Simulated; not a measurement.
# Na3ZnO: from a guess to a relaxed structure, part 2 of 3

Aim: relax a trial structure of Na3ZnO and see where it ends.

DFT PBE, scalar-relativistic, plane waves, PAW. The steps go on from the part before.

### Step 4. Coarse relaxation

Input file input.yaml:

```yaml
crystal:
  lattice:
    - [4.45630869, 0.0, 0.0]
    - [0.0, 4.45630869, 0.0]
    - [0.0, 0.0, 4.45630869]
  atoms:
    - { symbol: Na, position: [0.5, 0.5, 0.0] }
    - { symbol: Na, position: [0.5, 0.0, 0.5] }
    - { symbol: Na, position: [0.0, 0.5, 0.5] }
    - { symbol: Zn, position: [0.0, 0.0, 0.0] }
    - { symbol: O, position: [0.5, 0.5, 0.5] }
basis:
  ecutwfc: 420
kpoints:
  mp_grid: { grid: [4, 4, 4] }
hamiltonian:
  xc: pbe
scf:
  occupations: { method: gaussian, width: 0.1 }
  lower_state_search: "off"
output:
  forces: true
  stress: true
  eigenvalues: true
relax:
  adjacent_minimum: "off"
  f_tol: 0.04
  max_steps: 70
  cell: { stress_tol: 0.4 }
```

On the command line:

```
$ dft run input.yaml --threads 1 --pin off --max-ram 2048MiB --backend cpu --events-out ev --progress --plain --runs-dir out
```

What it wrote:

```text
Warning: RAYON_NUM_THREADS=1 ignored (pool sized by the plan → 1); use --threads N
Engine: dft, aarch64-unknown-linux-gnu
Pseudopotentials: kind: paw
Pseudopotential: Na, paw, valence charge 9, recommended cutoff 420 eV (normal), Na.paw
Pseudopotential: Zn, paw, valence charge 12, recommended cutoff 420 eV (normal), Zn.paw
Pseudopotential: O, paw, valence charge 6, recommended cutoff 420 eV (normal), O.paw
Functional definition: PBE
  parameter kappa = 0.804
  parameter beta = 0.06672455060314922
  exchange = pbe_x(kappa = kappa, mu = beta*pi^2/3)
  correlation = pbe_c(beta = beta)
Crystal: 5 atoms, lattice volume = 88.496 Å³
Basis set: ecut = 420 eV, 1743 PW (Γ), exchange–correlation on 60×60×60 points (8 copies of the dense FFT grid, shifted against one another)
Bands: 28, of which v1, the nominal top of the filled ones, is band 23 counted from 1 (22 counted from 0)
Symmetry: 48 space group operations
Space group: Pm-3m (ITA 221), of the structure as read, at distance tolerance 4.5e-5 Å
k-points: 10 of 64
Non-local potential: Na, projectors of the file, l = 0: 3, l = 1: 2, l = 2: 1
Non-local potential: Zn, projectors of the file, l = 0: 2, l = 1: 2, l = 2: 3, l = 3: 1
Non-local potential: O, projectors of the file, l = 0: 2, l = 1: 2, l = 2: 1
PAW form: soft (Blöchl's): semilocal exchange-correlation on the pseudo side does not see the compensation charge
PAW one-centre angular grid: Na, 110 points (default); XC on 64 Gauss nodes
PAW one-centre angular grid: Zn, 590 points (default); XC on 64 Gauss nodes
PAW one-centre angular grid: O, 110 points (default); XC on 64 Gauss nodes
Initial density: superposition of atomic densities (neutral atoms: chi_scale 0, normalization atom), corrected by the library's trained network
Initial wavefunctions: pseudopotential atomic-orbital guess
Functional: x = pbe(κ = 0.804, μ = 0.2195149727645171), c = pbe(β = 0.06672455060314922)
SCF iter   1: F=—  HF=-8345.889400 eV  |F-HF|=—  |Δ(HF+E_count)|=         —  Δρ=1.86e-3  dr2=1.65e-3  ethr=1.77e-3  ⟨swp⟩=6.1  Hψ=1150  notcnv=0
preconditioner: auto → Resta (q_TF=auto, 2.437 Å⁻¹)  ε∞=2.9  [insulator: Δε(μ)=0.227 eV  Ē_g=18.121 eV  σ=0.100 eV  W_gap=0.82  n_scr=18 (ndim 8)  ℏωp=24.7 eV  f_vac=0.000  D(μ)=1.41/eV (n_scr^D=6)  ε∞_Penn≈2.9]
SCF iter   2: F=—  HF=-8345.888124 eV  |F-HF|=—  |Δ(HF+E_count)|=   1.28e-3  Δρ=7.88e-4  dr2=9.09e-4  ethr=3.66e-6  ⟨swp⟩=2.0  Hψ=556  notcnv=0
SCF iter   3: F=—  HF=-8345.888061 eV  |F-HF|=—  |Δ(HF+E_count)|=   6.28e-5  Δρ=7.24e-4  dr2=3.05e-4  ethr=2.02e-6  ⟨swp⟩=2.0  Hψ=350  notcnv=0
SCF iter   4: F=—  HF=-8345.888056 eV  |F-HF|=—  |Δ(HF+E_count)|=   5.00e-6  Δρ=2.10e-4  dr2=2.30e-5  ethr=6.77e-7  ⟨swp⟩=2.0  Hψ=368  notcnv=0
SCF iter   5: F=—  HF=-8345.889472 eV  |F-HF|=—  |Δ(HF+E_count)|=   1.42e-3  Δρ=7.64e-5  dr2=4.70e-6  ethr=5.10e-8  ⟨swp⟩=2.0  Hψ=495  notcnv=0
SCF iter   6: F=-8345.889471 eV  HF=-8345.889470 eV  |F-HF|=9.21e-8  |Δ(HF+E_count)|=   1.33e-6  Δρ=1.12e-5  dr2=9.08e-8  ethr=2.22e-10  ⟨swp⟩=5.2  Hψ=1360  notcnv=0
SCF 1 converged in 6 iterations: F = -8345.889471 eV  dr2 = 9.08e-8
relax step   1: F+E_penalty+E_count = -8345.88947054 eV  Δ(F+E_penalty+E_count) = +0.000e0 eV  max|allowed force component| = 1.968e-28 eV/Å  Δτ_max = 0.0000 Å  P = +5.400 GPa  Ω = 88.496 Å³  (6 SCF iters, dr2 threshold 1.00e-7 eV, accepted)
Crystal: 5 atoms, lattice volume = 94.949 Å³
Basis set: ecut = 420 eV, 1863 PW (Γ), exchange–correlation on 60×60×60 points (8 copies of the dense FFT grid, shifted against one another)
Initial density: handed on by an earlier stage of this run
Initial wavefunctions: those handed on with the density
iter 1 solved again at ethr=2.41e-5 eV; its pass at ethr=3.10e-3 eV (dr2=1.08e-2 eV) is discarded
SCF iter   1: F=—  HF=-8346.037092 eV  |F-HF|=—  |Δ(HF+E_count)|=         —  Δρ=3.22e-3  dr2=1.11e-2  ethr=2.41e-5  ⟨swp⟩=1.9  Hψ=1528  notcnv=0
preconditioner: auto → Resta (q_TF=auto, 2.409 Å⁻¹)  ε∞=2.8  [insulator: Δε(μ)=0.220 eV  Ē_g=17.884 eV  σ=0.100 eV  W_gap=0.81  n_scr=26 (ndim 8)  ℏωp=23.8 eV  f_vac=0.000  D(μ)=1.46/eV (n_scr^D=6)  ε∞_Penn≈2.8]
SCF iter   2: F=—  HF=-8346.034530 eV  |F-HF|=—  |Δ(HF+E_count)|=   2.56e-3  Δρ=1.08e-3  dr2=1.49e-3  ethr=2.41e-5  ⟨swp⟩=2.1  Hψ=378  notcnv=0
SCF iter   3: F=—  HF=-8346.034169 eV  |F-HF|=—  |Δ(HF+E_count)|=   3.60e-4  Δρ=5.89e-4  dr2=3.11e-4  ethr=3.31e-6  ⟨swp⟩=2.4  Hψ=441  notcnv=0
SCF iter   4: F=—  HF=-8346.036032 eV  |F-HF|=—  |Δ(HF+E_count)|=   1.86e-3  Δρ=1.84e-4  dr2=2.84e-5  ethr=6.91e-7  ⟨swp⟩=2.1  Hψ=382  notcnv=0
SCF iter   5: F=—  HF=-8346.036030 eV  |F-HF|=—  |Δ(HF+E_count)|=   1.67e-6  Δρ=3.46e-5  dr2=1.71e-6  ethr=6.31e-8  ⟨swp⟩=2.0  Hψ=384  notcnv=0
SCF iter   6: F=-8346.036031 eV  HF=-8346.036031 eV  |F-HF|=8.28e-9  |Δ(HF+E_count)|=   4.09e-7  Δρ=9.41e-6  dr2=7.35e-8  ethr=1.11e-9  ⟨swp⟩=6.4  Hψ=1305  notcnv=0
SCF 2 converged in 6 iterations: F = -8346.036031 eV  dr2 = 7.35e-8
relax step   2: F+E_penalty+E_count = -8346.03603063 eV  Δ(F+E_penalty+E_count) = -1.466e-1 eV  max|allowed force component| = 9.372e-29 eV/Å  Δτ_max = 0.0000 Å  P = +2.321 GPa  Ω = 94.949 Å³  energy of the carried Pulay correction = -5.705e-3 eV  (6 SCF iters, dr2 threshold 5.00e-7 eV, accepted)
Crystal: 5 atoms, lattice volume = 100.469 Å³
Basis set: ecut = 420 eV, 1935 PW (Γ), exchange–correlation on 60×60×60 points (8 copies of the dense FFT grid, shifted against one another)
iter 1 solved again at ethr=1.11e-5 eV; its pass at ethr=3.10e-3 eV (dr2=4.99e-3 eV) is discarded
SCF iter   1: F=—  HF=-8346.074970 eV  |F-HF|=—  |Δ(HF+E_count)|=         —  Δρ=2.15e-3  dr2=5.18e-3  ethr=1.11e-5  ⟨swp⟩=2.0  Hψ=1670  notcnv=0
preconditioner: auto → Resta (q_TF=auto, 2.386 Å⁻¹)  ε∞=4.1  [insulator: Δε(μ)=0.201 eV  Ē_g=9.699 eV  σ=0.100 eV  W_gap=0.80  n_scr=26 (ndim 8)  ℏωp=17.0 eV  f_vac=0.000  D(μ)=1.57/eV (n_scr^D=6)  ε∞_Penn≈4.1]
SCF iter   2: F=—  HF=-8346.073674 eV  |F-HF|=—  |Δ(HF+E_count)|=   1.30e-3  Δρ=8.22e-4  dr2=9.87e-4  ethr=1.11e-5  ⟨swp⟩=2.4  Hψ=432  notcnv=0
SCF iter   3: F=—  HF=-8346.073400 eV  |F-HF|=—  |Δ(HF+E_count)|=   2.74e-4  Δρ=4.65e-4  dr2=2.63e-4  ethr=2.19e-6  ⟨swp⟩=2.0  Hψ=369  notcnv=0
SCF iter   4: F=—  HF=-8346.075672 eV  |F-HF|=—  |Δ(HF+E_count)|=   2.27e-3  Δρ=1.51e-4  dr2=2.81e-5  ethr=5.83e-7  ⟨swp⟩=2.2  Hψ=396  notcnv=0
SCF iter   5: F=—  HF=-8346.075666 eV  |F-HF|=—  |Δ(HF+E_count)|=   5.93e-6  Δρ=3.83e-5  dr2=2.16e-6  ethr=6.25e-8  ⟨swp⟩=2.0  Hψ=378  notcnv=0
SCF iter   6: F=-8346.075666 eV  HF=-8346.075666 eV  |F-HF|=4.32e-8  |Δ(HF+E_count)|=   4.49e-7  Δρ=1.04e-5  dr2=1.18e-7  ethr=1.11e-9  ⟨swp⟩=6.3  Hψ=1289  notcnv=0
SCF 3 converged in 6 iterations: F = -8346.075666 eV  dr2 = 1.18e-7
relax step   3: F+E_penalty+E_count = -8346.07566632 eV  Δ(F+E_penalty+E_count) = -3.964e-2 eV  max|allowed force component| = 2.119e-29 eV/Å  Δτ_max = 0.0000 Å  P = +0.324 GPa  Ω = 100.469 Å³  energy of the carried Pulay correction = -1.028e-2 eV  (6 SCF iters, dr2 threshold 5.00e-7 eV, accepted)
Basis set: ecut = 420 eV, 1935 PW (Γ), exchange–correlation on 64×64×64 points (8 copies of the dense FFT grid, shifted against one another)
Initial wavefunctions: pseudopotential atomic-orbital guess (no wavefunctions were taken with the density)
iter 1 solved again at ethr=7.06e-7 eV; its pass at ethr=3.10e-3 eV (dr2=3.18e-4 eV) is discarded
SCF iter   1: F=—  HF=-8346.084002 eV  |F-HF|=—  |Δ(HF+E_count)|=         —  Δρ=1.15e-3  dr2=1.67e-4  ethr=7.06e-7  ⟨swp⟩=2.0  Hψ=1722  notcnv=0
preconditioner: auto → Resta (q_TF=auto, 2.386 Å⁻¹)  ε∞=4.1  [insulator: Δε(μ)=0.193 eV  Ē_g=9.666 eV  σ=0.100 eV  W_gap=0.79  n_scr=26 (ndim 8)  ℏωp=17.0 eV  f_vac=0.000  D(μ)=1.58/eV (n_scr^D=6)  ε∞_Penn≈4.1]
SCF iter   2: F=—  HF=-8346.093579 eV  |F-HF|=—  |Δ(HF+E_count)|=   9.58e-3  Δρ=5.46e-4  dr2=2.08e-5  ethr=3.72e-7  ⟨swp⟩=2.0  Hψ=388  notcnv=0
SCF iter   3: F=—  HF=-8346.095196 eV  |F-HF|=—  |Δ(HF+E_count)|=   1.62e-3  Δρ=1.37e-4  dr2=2.71e-6  ethr=4.63e-8  ⟨swp⟩=2.0  Hψ=512  notcnv=0
SCF iter   4: F=—  HF=-8346.095362 eV  |F-HF|=—  |Δ(HF+E_count)|=   1.65e-4  Δρ=5.85e-5  dr2=1.02e-6  ethr=6.03e-9  ⟨swp⟩=2.0  Hψ=378  notcnv=0
SCF iter   5: F=—  HF=-8346.095378 eV  |F-HF|=—  |Δ(HF+E_count)|=   1.60e-5  Δρ=5.39e-6  dr2=2.99e-8  ethr=2.26e-9  ⟨swp⟩=2.0  Hψ=376  notcnv=0
SCF iter   6: F=-8346.095378 eV  HF=-8346.095378 eV  |F-HF|=2.58e-10  |Δ(HF+E_count)|=   5.12e-8  Δρ=2.14e-6  dr2=2.57e-9  ethr=7.11e-12  ⟨swp⟩=3.0  Hψ=1168  notcnv=0
SCF 4 converged in 6 iterations: F = -8346.095378 eV  dr2 = 2.57e-9
relax step   4: F+E_penalty+E_count = -8346.09537789 eV  Δ(F+E_penalty+E_count) = -1.971e-2 eV  max|allowed force component| = 2.030e-29 eV/Å  Δτ_max = 0.0000 Å  P = +0.615 GPa  Ω = 100.469 Å³  stress off target by 6.15e-1 GPa  SCF on the basis re-selected at this cell (its energy is not comparable with the rows above)  (6 SCF iters)
basis re-selected at this cell: Δ(F+E_penalty+E_count) = -1.971e-2 eV, ΔP = +0.291 GPa vs the last step (what re-selecting the basis moved, of the pressure what is left beyond the Pulay correction that the steps carried, after the strain that the cell walked since its last selection, with what the two solves' SCF thresholds leave and, on support functions, any second-order correction that the steps lacked; it is no measure of the basis error at this ecutwfc). The dense FFT grid was sized anew with the basis: this SCF ran on 32×32×32 points, the steps before it on 30×30×30, so part of this shift can come from that change (see relax.cell in the input reference). This SCF's stress stands 6.15e-1 GPa from its target on what of the cell is left free (relax.cell.stress_tol is 4.00e-1 GPa) and its largest allowed force component is 2.03e-29 eV/Å (relax.f_tol is 4.00e-2 eV/Å): not within both, so this SCF does not close the relaxation
Crystal: 5 atoms, lattice volume = 102.289 Å³
Basis set: ecut = 420 eV, 2007 PW (Γ), exchange–correlation on 64×64×64 points (8 copies of the dense FFT grid, shifted against one another)
iter 1 solved again at ethr=9.26e-7 eV; its pass at ethr=3.10e-3 eV (dr2=4.17e-4 eV) is discarded
SCF iter   1: F=—  HF=-8346.099288 eV  |F-HF|=—  |Δ(HF+E_count)|=         —  Δρ=5.80e-4  dr2=4.06e-4  ethr=9.26e-7  ⟨swp⟩=2.0  Hψ=1375  notcnv=0
preconditioner: auto → Resta (q_TF=auto, 2.379 Å⁻¹)  ε∞=4.1  [insulator: Δε(μ)=0.191 eV  Ē_g=9.612 eV  σ=0.100 eV  W_gap=0.79  n_scr=26 (ndim 8)  ℏωp=16.8 eV  f_vac=0.000  D(μ)=1.64/eV (n_scr^D=6)  ε∞_Penn≈4.1]
SCF iter   2: F=—  HF=-8346.097942 eV  |F-HF|=—  |Δ(HF+E_count)|=   1.35e-3  Δρ=2.47e-4  dr2=8.97e-5  ethr=9.02e-7  ⟨swp⟩=2.6  Hψ=489  notcnv=0
SCF iter   3: F=—  HF=-8346.097914 eV  |F-HF|=—  |Δ(HF+E_count)|=   2.82e-5  Δρ=1.41e-4  dr2=2.69e-5  ethr=1.99e-7  ⟨swp⟩=2.0  Hψ=360  notcnv=0
SCF iter   4: F=—  HF=-8346.097904 eV  |F-HF|=—  |Δ(HF+E_count)|=   1.01e-5  Δρ=4.03e-5  dr2=2.21e-6  ethr=5.99e-8  ⟨swp⟩=2.0  Hψ=366  notcnv=0
iter 5 did not close the SCF: its close was put off for the readings that it lacked (scf_convergence_deferred on its scf_iter line)
SCF iter   5: F=-8346.097903 eV  HF=-8346.097903 eV  |F-HF|=3.39e-8  |Δ(HF+E_count)|=   3.90e-7  Δρ=1.35e-5  dr2=2.30e-7  ethr=4.90e-9  ⟨swp⟩=2.0  Hψ=378  notcnv=0
SCF iter   6: F=-8346.097903 eV  HF=-8346.097903 eV  |F-HF|=3.50e-9  |Δ(HF+E_count)|=   5.50e-8  Δρ=3.57e-6  dr2=1.51e-8  ethr=5.11e-10  ⟨swp⟩=2.1  Hψ=855  notcnv=0
SCF 5 converged in 6 iterations: F = -8346.097903 eV  dr2 = 1.51e-8
relax step   5: F+E_penalty+E_count = -8346.09790349 eV  Δ(F+E_penalty+E_count) = -2.526e-3 eV  max|allowed force component| = 1.278e-29 eV/Å  Δτ_max = 0.0000 Å  P = +0.112 GPa  Ω = 102.289 Å³  energy of the carried Pulay correction = -1.561e-3 eV  (6 SCF iters, dr2 threshold 5.00e-7 eV, accepted)
iter 1 solved again at ethr=2.37e-7 eV; its pass at ethr=3.10e-3 eV (dr2=1.07e-4 eV) is discarded
SCF iter   1: F=—  HF=-8346.098572 eV  |F-HF|=—  |Δ(HF+E_count)|=         —  Δρ=3.37e-4  dr2=4.10e-6  ethr=2.37e-7  ⟨swp⟩=3.0  Hψ=1750  notcnv=0
preconditioner: auto → Resta (q_TF=auto, 2.379 Å⁻¹)  ε∞=4.1  [insulator: Δε(μ)=0.189 eV  Ē_g=9.600 eV  σ=0.100 eV  W_gap=0.79  n_scr=26 (ndim 8)  ℏωp=16.8 eV  f_vac=0.000  D(μ)=1.64/eV (n_scr^D=6)  ε∞_Penn≈4.1]
SCF iter   2: F=—  HF=-8346.098917 eV  |F-HF|=—  |Δ(HF+E_count)|=   3.45e-4  Δρ=1.70e-4  dr2=1.09e-6  ethr=9.11e-9  ⟨swp⟩=2.0  Hψ=512  notcnv=0
SCF iter   3: F=—  HF=-8346.099346 eV  |F-HF|=—  |Δ(HF+E_count)|=   4.29e-4  Δρ=6.34e-5  dr2=1.20e-7  ethr=2.41e-9  ⟨swp⟩=3.0  Hψ=536  notcnv=0
SCF iter   4: F=—  HF=-8346.099415 eV  |F-HF|=—  |Δ(HF+E_count)|=   6.97e-5  Δρ=7.91e-6  dr2=4.54e-8  ethr=2.67e-10  ⟨swp⟩=2.0  Hψ=509  notcnv=0
SCF iter   5: F=—  HF=-8346.099416 eV  |F-HF|=—  |Δ(HF+E_count)|=   5.63e-8  Δρ=2.20e-6  dr2=6.95e-9  ethr=1.01e-10  ⟨swp⟩=2.0  Hψ=336  notcnv=0
SCF iter   6: F=-8346.099416 eV  HF=-8346.099416 eV  |F-HF|=1.41e-9  |Δ(HF+E_count)|=   2.52e-9  Δρ=5.06e-7  dr2=1.19e-10  ethr=7.11e-12  ⟨swp⟩=4.0  Hψ=819  notcnv=0
SCF 6 converged in 6 iterations: F = -8346.099416 eV  dr2 = 1.19e-10
relax step   6: F+E_penalty+E_count = -8346.09941553 eV  Δ(F+E_penalty+E_count) = -1.512e-3 eV  max|allowed force component| = 1.586e-29 eV/Å  Δτ_max = 0.0000 Å  P = +0.117 GPa  Ω = 102.289 Å³  stress off target by 1.17e-1 GPa  SCF on the basis re-selected at this cell (its energy is not comparable with the rows above)  (6 SCF iters)
basis re-selected at this cell: Δ(F+E_penalty+E_count) = -1.512e-3 eV, ΔP = +0.004 GPa vs the last step (what re-selecting the basis moved, of the pressure what is left beyond the Pulay correction that the steps carried, after the strain that the cell walked since its last selection, with what the two solves' SCF thresholds leave and, on support functions, any second-order correction that the steps lacked; it is no measure of the basis error at this ecutwfc). This SCF's stress stands 1.17e-1 GPa from its target on what of the cell is left free (relax.cell.stress_tol is 4.00e-1 GPa) and its largest allowed force component is 1.59e-29 eV/Å (relax.f_tol is 4.00e-2 eV/Å): within both
SCF converged after 6 iterations
Free energy (F): -8346.099416 eV
Harris-Foulkes:  -8346.099416 eV  (|F-HF|=1.41e-9)
Internal energy: -8346.091232 eV  (E = F + TS)
E sigma→0 (E₀):  -8346.095324 eV
Entropy (-TS):   -0.008183 eV (-1.637 meV/atom)
Fermi energy:    4.342739 eV
--- Per-component energies (eV) ---
  E_band       = -676.574659
  E_kinetic    = 666.325171
  E_local      = -6149.839478  (includes V_loc(G=0)·N_el)
  E_nonlocal   = 1005.280990
  E_hartree    = 2321.732159
  E_xc         = -327.556854
  E_vxc        = -295.506514  (∫ρ·V_xc dr)
  E_paw        = -2771.777640  (= ΣΔE_a)
  E_vpaw       = -546.301736  (= ΣTr[D̂ρ^β])
  E_aug_tail   = 0.002014  (compensation charges beyond the density's cutoff)
  E_ewald      = -3090.257594
  E_smearing   = -0.008183  (= −TS)
  E_closure    = 0.000000  (closes the sum)
  Σ components = -8346.099416   (vs F -8346.099416, Δ=0.00e0)
--- Forces (eV/Å), atoms counted from 1 ---
  atom   1  Na     0.00000000    -0.00000000     0.00000000
  atom   2  Na     0.00000000    -0.00000000     0.00000000
  atom   3  Na     0.00000000    -0.00000000     0.00000000
  atom   4  Zn    -0.00000000    -0.00000000    -0.00000000
  atom   5  O      0.00000000    -0.00000000     0.00000000
  max |Σ_I F_I| component: 3.64e-29 eV/Å
--- Stress (GPa, compression-positive) ---
        0.116836       0.000000      -0.000000
        0.000000       0.116836      -0.000000
       -0.000000      -0.000000       0.116836
  P = ⅓ Tr σ = 0.1168 GPa (1.168 kbar)
--- Band table (eV; the first three rows and the last of 10) ---
  k-point 0: bands = ["-47.5702", "-47.5596", "-47.5596", "-19.5717", "-19.5717", "-19.5717", "-19.5475", "-19.5475", "-19.5475", "-19.3630", "-19.3630", "-19.3630", "-12.0179", "-3.3012", "-3.3012", "-3.2766", "-3.2766", "-3.2766", "-0.7570", "2.2232", "2.2232", "2.2232", "6.5842", "6.5842", "6.5842", "7.9617", "7.9617", "8.6207"]
  k-point 1: bands = ["-47.5688", "-47.5609", "-47.5596", "-19.5688", "-19.5672", "-19.5672", "-19.5497", "-19.5497", "-19.5483", "-19.3764", "-19.3651", "-19.3651", "-11.9818", "-3.2996", "-3.2895", "-3.2797", "-3.2797", "-3.2761", "-0.5813", "2.1959", "2.2673", "2.2673", "4.5213", "6.5759", "6.5759", "8.2681", "8.8437", "11.1542"]
  k-point 2: bands = ["-47.5667", "-47.5631", "-47.5596", "-19.5654", "-19.5598", "-19.5598", "-19.5549", "-19.5549", "-19.5492", "-19.3902", "-19.3672", "-19.3672", "-11.9454", "-3.2980", "-3.2829", "-3.2829", "-3.2784", "-3.2756", "-0.3822", "2.3132", "2.3132", "2.4818", "3.0791", "6.5632", "6.5632", "8.6936", "9.6451", "10.9307"]
  k-point 9: bands = ["-47.5630", "-47.5630", "-47.5630", "-19.5928", "-19.5928", "-19.5928", "-19.5202", "-19.5202", "-19.5202", "-19.5077", "-19.3294", "-19.3294", "-11.8079", "-3.2958", "-3.2958", "-3.2958", "-3.2613", "-3.2613", "1.0667", "1.8883", "1.8883", "1.8883", "4.2216", "4.2216", "4.2216", "8.8406", "8.8406", "8.8406"]
--- Relaxed structure (4 steps of the walk, 4 accepted, 2 SCFs on fresh bases) ---
  F+E_penalty+E_count = -8346.09941553 eV   max|allowed force component| = 1.586e-29 eV/Å   (the final SCF, on the basis selected at the relaxed cell)
  cell:  # Å, volume = 102.2891 Å³
    - [4.676738698749247, 1.123459134225887e-34, -2.4395112628904983e-33]
    - [2.4074124304840444e-34, 4.676738698749247, 0.0]
    - [-2.4395112628904983e-33, 0.0, 4.676738698749247]
  atoms:
    - { symbol: Na, position: [0.5, 0.5, -1.0660453587558742e-34] }
    - { symbol: Na, position: [0.5, 4.552301802251791e-34, 0.5] }
    - { symbol: Na, position: [-2.5066471949263753e-34, 0.5, 0.5] }
    - { symbol: Zn, position: [5.704783271236613e-34, 5.186166610330604e-35, 5.186166610185692e-35] }
    - { symbol: O, position: [0.5, 0.5, 0.5] }
```

Wall time 11 s (1 thread of Arm Neoverse V1, shared host); peak memory 0.35 GiB.

The steps of the relaxation:

```csv
step,E - E(step 1) (eV/cell),largest force component (eV/Å),pressure (GPa),volume (Å³)
1,0.0000,0.0000,5.40,88.50
2,-0.1466,0.0000,2.32,94.95
3,-0.1862,0.0000,0.32,100.47
4,-0.2059,0.0000,0.61,100.47
5,-0.2084,0.0000,0.11,102.29
6,-0.2099,0.0000,0.12,102.29
```

Step 1 is the start. Steps 4, 6 each repeat the geometry before them on a plane-wave basis chosen anew, so the energy can jump there without any move.

|  | before | after | change |
| --- | --- | --- | --- |
| a (Å) | 4.456 | 4.677 | +4.9 % |
| b (Å) | 4.456 | 4.677 | +4.9 % |
| c (Å) | 4.456 | 4.677 | +4.9 % |
| volume (Å³/atom) | 17.70 | 20.46 | +15.6 % |
| shortest distance (Å) | 2.228 | 2.338 | +4.9 % |
| space group (0.01 Å) | Pm-3m | Pm-3m | same |

The run keeps the 48 symmetry operations of the start, so it could not have lowered the symmetry.

### Step 5. Spin check on a coarse mesh

Input file input.yaml:

```yaml
crystal:
  lattice:
    - [4.6767386987, 0.0, 0.0]
    - [0.0, 4.6767386987, 0.0]
    - [0.0, 0.0, 4.6767386987]
  atoms:
    - { symbol: Na, position: [0.5, 0.5, 0.0] }
    - { symbol: Na, position: [0.5, 0.0, 0.5] }
    - { symbol: Na, position: [0.0, 0.5, 0.5] }
    - { symbol: Zn, position: [0.0, 0.0, 0.0] }
    - { symbol: O, position: [0.5, 0.5, 0.5], spin: 1.0 }
basis:
  ecutwfc: 420
kpoints:
  mp_grid: { grid: [4, 4, 4] }
hamiltonian:
  xc: pbe
scf:
  occupations: { method: gaussian, width: 0.1 }
  lower_state_search: "off"
output:
  forces: true
  stress: true
  eigenvalues: true
  populations: true
magnetization:
  spin_polarized: true
```

On the command line:

```
$ dft run input.yaml --threads 1 --pin off --max-ram 2048MiB --backend cpu --events-out ev --progress --plain --runs-dir out
```

What it wrote (excerpt; [...] marks lines left out):

```text
[...]
SCF converged after 16 iterations
Magnetization: 0.0000 μB (22.5000 up, 22.5000 down)
Absolute magnetization: 0.0000 μB (∫|ρ↑−ρ↓|, with the PAW one-centre terms)
Spin contamination: 0.0000 ħ² per cell (⟨S²⟩ above its minimum at these occupations)
[...]
       -0.000000       0.116826       0.000000
        0.000000       0.000000       0.116826
  P = ⅓ Tr σ = 0.1168 GPa (1.168 kbar)
--- Band table (eV; the first three rows and the last of 20) ---
[...]
--- Löwdin populations: 5 sites ---
  site symbol       q [e]    m [muB]
     0     Na      8.5812     0.0000
     1     Na      8.5812     0.0000
     2     Na      8.5812     0.0000
     3     Zn     11.5730    -0.0000
     4      O      7.2105     0.0000
  spilling = 0.010509 (of n_electrons = 45.000000)
```

Run time: 6.5 s. Hardware: 1 thread of Arm Neoverse V1, shared host; peak memory 0.35 GiB.

Site by site:

| atom | Löwdin electrons |
| --- | --- |
| Na1 | 8.58 |
| Na2 | 8.58 |
| Na3 | 8.58 |
| Zn4 | 11.57 |
| O5 | 7.21 |

The Löwdin counts miss 0.47 of the 45 electrons, which the atomic orbitals do not span, so they are no charges.

The same cell is solved with trial moments on O. The largest site moment that stays is 0.00 μB and the cell's total 0.00 μB. The workflow keeps spin only above 0.25 μB on a site, so the next run goes without spin.

[end of part 2 of 3]
